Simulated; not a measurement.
# C4H8O2Si: a spread of methods and bases, part 2 of 2

Gaussian basis; the settings change from run to run.

### Step 7. r2SCANh/pcseg-2

This run has atoms shaken by 0.15 Å.

Contents of in.yaml:

```yaml
crystal:
  periodic: [false, false, false]
  atoms:
    - {symbol: C, position_ang: [-1.165949, -2.217884, -0.456728]}
    - {symbol: C, position_ang: [-0.282651, -1.779031, -0.520975]}
    - {symbol: Si, position_ang: [0.091546, 0.286675, -0.208011]}
    - {symbol: O, position_ang: [-0.867591, 0.451880, -1.486790]}
    - {symbol: O, position_ang: [1.479146, 0.607860, -0.839546]}
    - {symbol: C, position_ang: [-0.503436, 1.130469, 1.077528]}
    - {symbol: C, position_ang: [0.684459, 1.895999, 1.651704]}
    - {symbol: H, position_ang: [-2.088574, -1.916231, -0.666126]}
    - {symbol: H, position_ang: [-1.152916, -3.237512, -0.252549]}
    - {symbol: H, position_ang: [0.873791, -2.007578, 0.215525]}
    - {symbol: H, position_ang: [-1.146621, 0.085742, -2.396048]}
    - {symbol: H, position_ang: [1.945249, 1.178724, -1.380759]}
    - {symbol: H, position_ang: [-0.987803, 1.541663, 1.322241]}
    - {symbol: H, position_ang: [1.780183, 1.663055, 1.509171]}
    - {symbol: H, position_ang: [0.737423, 2.390095, 2.316432]}
basis:
  gaussian: {orbitals: pcseg-2}
hamiltonian: {xc: {name: r2SCANh}}
```

Command:

```
> dft run in.yaml --threads 4 --pin off --events-out ev --progress --plain --max-ram 11315MiB
```

Log, shortened:

```text
Functional definition: r2SCANh
  name "r2SCANh"
  cite "Bursch, Neugebauer, Ehlert & Grimme, J. Chem. Phys. 156, 134105 (2022) doi:10.1063/5.0086040"
  cite "Furness, Kaplan, Ning, Perdew & Sun, J. Phys. Chem. Lett. 11, 8208 (2020) doi:10.1021/acs.jpclett.0c02405"
  cite "Furness, Kaplan, Ning, Perdew & Sun, J. Phys. Chem. Lett. 11, 9248 (2020) doi:10.1021/acs.jpclett.0c03077"
  parent r2scan
[...]
1622 factors; their error is unknown
[...]
mean field -16227.87959481 eV, -596.3635754573 hartree, gradient 4.0e-5 eV, S^2 0.000000; 0 other end points of the search recorded, 0 dependent functions left out
reference -16227.87961214 eV, -596.3635760942 hartree; 31, 31 occupied and 295, 295 virtual orbitals, 1622 factors
Total energy: -16227.87961214 eV, -596.3635760942 hartree
```

Run time: 10 s. Hardware: 4 threads of Arm Neoverse V1, shared host; peak memory 0.79 GiB.

### Step 8. RPBE/def2-TZVPP

Set apart from the defaults: density fitting with def2-universal-jkfit, finite nuclei, a point charge of -1.00 e beside it, D3(BJ) with three-body dispersion.

Contents of in.yaml:

```yaml
crystal:
  periodic: [false, false, false]
  atoms:
    - {symbol: C, position_ang: [-1.123043, -2.332057, -0.354435]}
    - {symbol: C, position_ang: [-0.024875, -1.619015, -0.116760]}
    - {symbol: Si, position_ang: [0.106854, 0.189822, -0.498005]}
    - {symbol: O, position_ang: [-1.060847, 0.637188, -1.568875]}
    - {symbol: O, position_ang: [1.633929, 0.381113, -1.082727]}
    - {symbol: C, position_ang: [-0.163412, 1.284177, 0.973048]}
    - {symbol: C, position_ang: [0.834803, 1.816462, 1.673868]}
    - {symbol: H, position_ang: [-2.006762, -1.884518, -0.801914]}
    - {symbol: H, position_ang: [-1.195428, -3.388490, -0.111089]}
    - {symbol: H, position_ang: [0.825832, -2.120366, 0.342296]}
    - {symbol: H, position_ang: [-1.107609, 0.135187, -2.384511]}
    - {symbol: H, position_ang: [1.903399, 1.278085, -1.288373]}
    - {symbol: H, position_ang: [-1.183980, 1.486087, 1.294688]}
    - {symbol: H, position_ang: [1.874033, 1.642827, 1.406737]}
    - {symbol: H, position_ang: [0.665303, 2.442797, 2.545350]}
basis:
  gaussian: {orbitals: def2-TZVPP, fitting: {mean_field: def2-universal-jkfit}, nuclear_model: gaussian, point_charges: [{charge: -1.00, position_ang: [6.830, -0.433, -0.348]}]}
hamiltonian: {xc: {name: RPBE}, dispersion: d3bjatm}
output: {forces: true}
```

Same command.

Log, shortened:

```text
Functional definition: RPBE
  name "RPBE"
  cite "Hammer, Hansen & Nørskov, Phys. Rev. B 59, 7413 (1999) doi:10.1103/PhysRevB.59.7413"
  cite "Perdew, Burke & Ernzerhof, Phys. Rev. Lett. 77, 3865 (1996) doi:10.1103/PhysRevLett.77.3865"
[...]
726 factors; integrals over basis functions are off by at most 9.4e-1 eV
[...]
mean field -16254.82807049 eV, -597.3539136725 hartree, gradient 3.2e-5 eV, S^2 0.000000; 0 other end points of the search recorded, 0 dependent functions left out
[...]
reference -16254.82812207 eV, -597.3539155680 hartree; 31, 31 occupied and 309, 309 virtual orbitals, 726 factors
Total energy: -16256.71235262 eV, -597.4231597635 hartree
Atom 0 at    -1.123043    -2.332057    -0.354435 Å, force    -0.402499    -0.216588    -0.078543 eV/Å
Atom 1 at    -0.024875    -1.619015    -0.116760 Å, force     0.394314     0.256639     0.131282 eV/Å
[...]
Atom 5 at    -0.163412     1.284177     0.973048 Å, force    -0.501300    -0.233495    -0.281892 eV/Å
Atom 6 at     0.834803     1.816462     1.673868 Å, force     0.457424     0.146014     0.184311 eV/Å
Atom 7 at    -2.006762    -1.884518    -0.801914 Å, force    -0.187708     0.110370    -0.107645 eV/Å
Atom 8 at    -1.195428    -3.388490    -0.111089 Å, force    -0.026045    -0.261960     0.045872 eV/Å
Atom 9 at     0.825832    -2.120366     0.342296 Å, force     0.188391    -0.037113     0.064304 eV/Å
Atom 10 at    -1.107609     0.135187    -2.384511 Å, force     0.057540    -0.240932    -0.294679 eV/Å
Atom 11 at     1.903399     1.278085    -1.288373 Å, force     0.235830     0.344871    -0.048088 eV/Å
Atom 12 at    -1.183980     1.486087     1.294688 Å, force    -0.235170     0.032016     0.066760 eV/Å
Atom 13 at     1.874033     1.642827     1.406737 Å, force     0.200150    -0.050130    -0.058588 eV/Å
Atom 14 at     0.665303     2.442797     2.545350 Å, force    -0.043017     0.153800     0.211093 eV/Å
Dipole moment:     0.242039     0.040348    -0.058242 e Å
```

It took 4.1 s on 4 threads of Arm Neoverse V1, shared host; peak memory 0.54 GiB.

Largest force 0.906 eV/Å, dipole 1.21 D.

### Step 9. PBE/6-31G

Options: charge +1, multiplicity 2, a grid of angular degree 23.

Changes to in.yaml since step 8:

```diff
@@ -19,4 +19,5 @@
 basis:
-  gaussian: {orbitals: def2-TZVPP, fitting: {mean_field: def2-universal-jkfit}, nuclear_model: gaussian, point_charges: [{charge: -1.00, position_ang: [6.830, -0.433, -0.348]}]}
-hamiltonian: {xc: {name: RPBE}, dispersion: d3bjatm}
-output: {forces: true}
+  gaussian: {orbitals: 6-31G, final_grid: {core_spheres: 8, valence_spheres: 7, degree: 23}}
+total_charge: 1
+magnetization: {spin_polarized: true, initial_magnetization: 1}
+hamiltonian: {xc: {name: PBE}}
```

Launched as before.

Log, shortened:

```text
Functional definition: PBE
  name "PBE"
  cite "Perdew, Burke & Ernzerhof, Phys. Rev. Lett. 77, 3865 (1996) doi:10.1103/PhysRevLett.77.3865"
  parent pbe
[...]
1054 factors; integrals over basis functions are off by at most 2.5e-4 eV
[...]
mean field -16223.53437247 eV, -596.2038914817 hartree, gradient 2.0e-6 eV, S^2 0.751743; 10 other end points of the search recorded, 0 dependent functions left out
reference -16223.53439889 eV, -596.2038924527 hartree; 31, 30 occupied and 52, 53 virtual orbitals, 1054 factors
Total energy: -16223.53439889 eV, -596.2038924527 hartree
```

Run time: 8.5 s. Hardware: 4 threads of Arm Neoverse V1, shared host.

⟨S²⟩ 0.752.

### Step 10. wB97X-V/6-31++G**

Options: coordinates scaled by 1.25, a grid of angular degree 47, high accuracy.

Contents of in.yaml:

```yaml
crystal:
  periodic: [false, false, false]
  atoms:
    - {symbol: C, position_ang: [-1.403804, -2.915072, -0.443043]}
    - {symbol: C, position_ang: [-0.031094, -2.023768, -0.145950]}
    - {symbol: Si, position_ang: [0.133567, 0.237278, -0.622506]}
    - {symbol: O, position_ang: [-1.326059, 0.796485, -1.961093]}
    - {symbol: O, position_ang: [2.042412, 0.476391, -1.353408]}
    - {symbol: C, position_ang: [-0.204265, 1.605222, 1.216310]}
    - {symbol: C, position_ang: [1.043504, 2.270578, 2.092336]}
    - {symbol: H, position_ang: [-2.508452, -2.355647, -1.002393]}
    - {symbol: H, position_ang: [-1.494284, -4.235613, -0.138861]}
    - {symbol: H, position_ang: [1.032290, -2.650457, 0.427870]}
    - {symbol: H, position_ang: [-1.384511, 0.168983, -2.980639]}
    - {symbol: H, position_ang: [2.379248, 1.597606, -1.610466]}
    - {symbol: H, position_ang: [-1.479976, 1.857608, 1.618360]}
    - {symbol: H, position_ang: [2.342541, 2.053534, 1.758422]}
    - {symbol: H, position_ang: [0.831628, 3.053496, 3.181687]}
basis:
  gaussian: {orbitals: "6-31++G**", final_grid: {core_spheres: 20, valence_spheres: 16, degree: 47}}
hamiltonian: {xc: {name: wB97X-V}}
accuracy: high
```

The command is unchanged.

Log, shortened:

```text
Functional definition: wB97X-V
  name "wB97X-V"
  cite "Mardirossian & Head-Gordon, Phys. Chem. Chem. Phys. 16, 9904 (2014) doi:10.1039/C3CP54374A"
  cite "Becke, J. Chem. Phys. 107, 8554 (1997) doi:10.1063/1.475007"
  cite "Vydrov & Van Voorhis, J. Chem. Phys. 133, 244103 (2010) doi:10.1063/1.3521275"
[...]
      + integral(e_c_pw_opposite_spin*poly(b97_u_opposite, cos0, cos1)) + vv10(b, c)
4001 factors; integrals over basis functions are off by at most 9.3e-9 eV
809 factors; integrals over basis functions are off by at most 6.0e-9 eV
[...]
mean field -16232.03922397 eV, -596.5164390094 hartree, gradient 5.0e-8 eV, S^2 0.000000; 0 other end points of the search recorded, 0 dependent functions left out
reference -16232.03922352 eV, -596.5164389929 hartree; 31, 31 occupied and 154, 154 virtual orbitals, 4001 factors
Total energy: -16232.03922352 eV, -596.5164389929 hartree
```

Wall time 52 s (4 threads of Arm Neoverse V1, shared host); peak memory 1.4 GiB.

### Step 11. All runs side by side

| level | charge | multiplicity | geometry | functions | energy (eV) | time |
| --- | --- | --- | --- | --- | --- | --- |
| r2SCAN/ANO-RCC-VTZP | 0 | 1 | shaken | 326 | -16255.840 | 8 min |
| revPBE0/6-31G | 0 | 1 | relaxed | 83 | -16242.396 | 1.6 s |
| PBE-QIDH/def2-TZVP | 0 | 3 | relaxed | 271 | -16234.790 | 99 s |
| B3LYP/def2-TZVPD | 0 | 1 | relaxed | 343 | -16257.147 | 8.5 s |
| RPBE/pcseg-2 | 0 | 1 | relaxed | 326 | -16256.242 | 9.5 s |
| r2SCANh/pcseg-2 | 0 | 1 | shaken | 326 | -16227.880 | 10 s |
| RPBE/def2-TZVPP | 0 | 1 | relaxed, point charge | 340 | -16256.712 | 4.1 s |
| PBE/6-31G | 1 | 2 | relaxed | 83 | -16223.534 | 8.5 s |
| wB97X-V/6-31++G** | 0 | 1 | scaled | 185 | -16232.039 | 52 s |

### Step 12. Summary of results

The summary covers parts 1 to 2.

| quantity | value |
| --- | --- |
| runs | 9 |
| quickest | revPBE0/6-31G, 1.6 s |
| slowest | r2SCAN/ANO-RCC-VTZP, 8 min |
| spread of total energies, same state and geometry | 14.8 eV |

**Reading.** Run time spans a factor of 298, from revPBE0/6-31G to r2SCAN/ANO-RCC-VTZP. The jobs differ in tasks and options as well as level. The totals spread over 15 eV; they can't be compared across methods or bases. At the PBE0-D4/def2-TZVP geometry and in the same state, the sound runs without point charges leave forces up to 0.64 eV/Å (RPBE/pcseg-2).
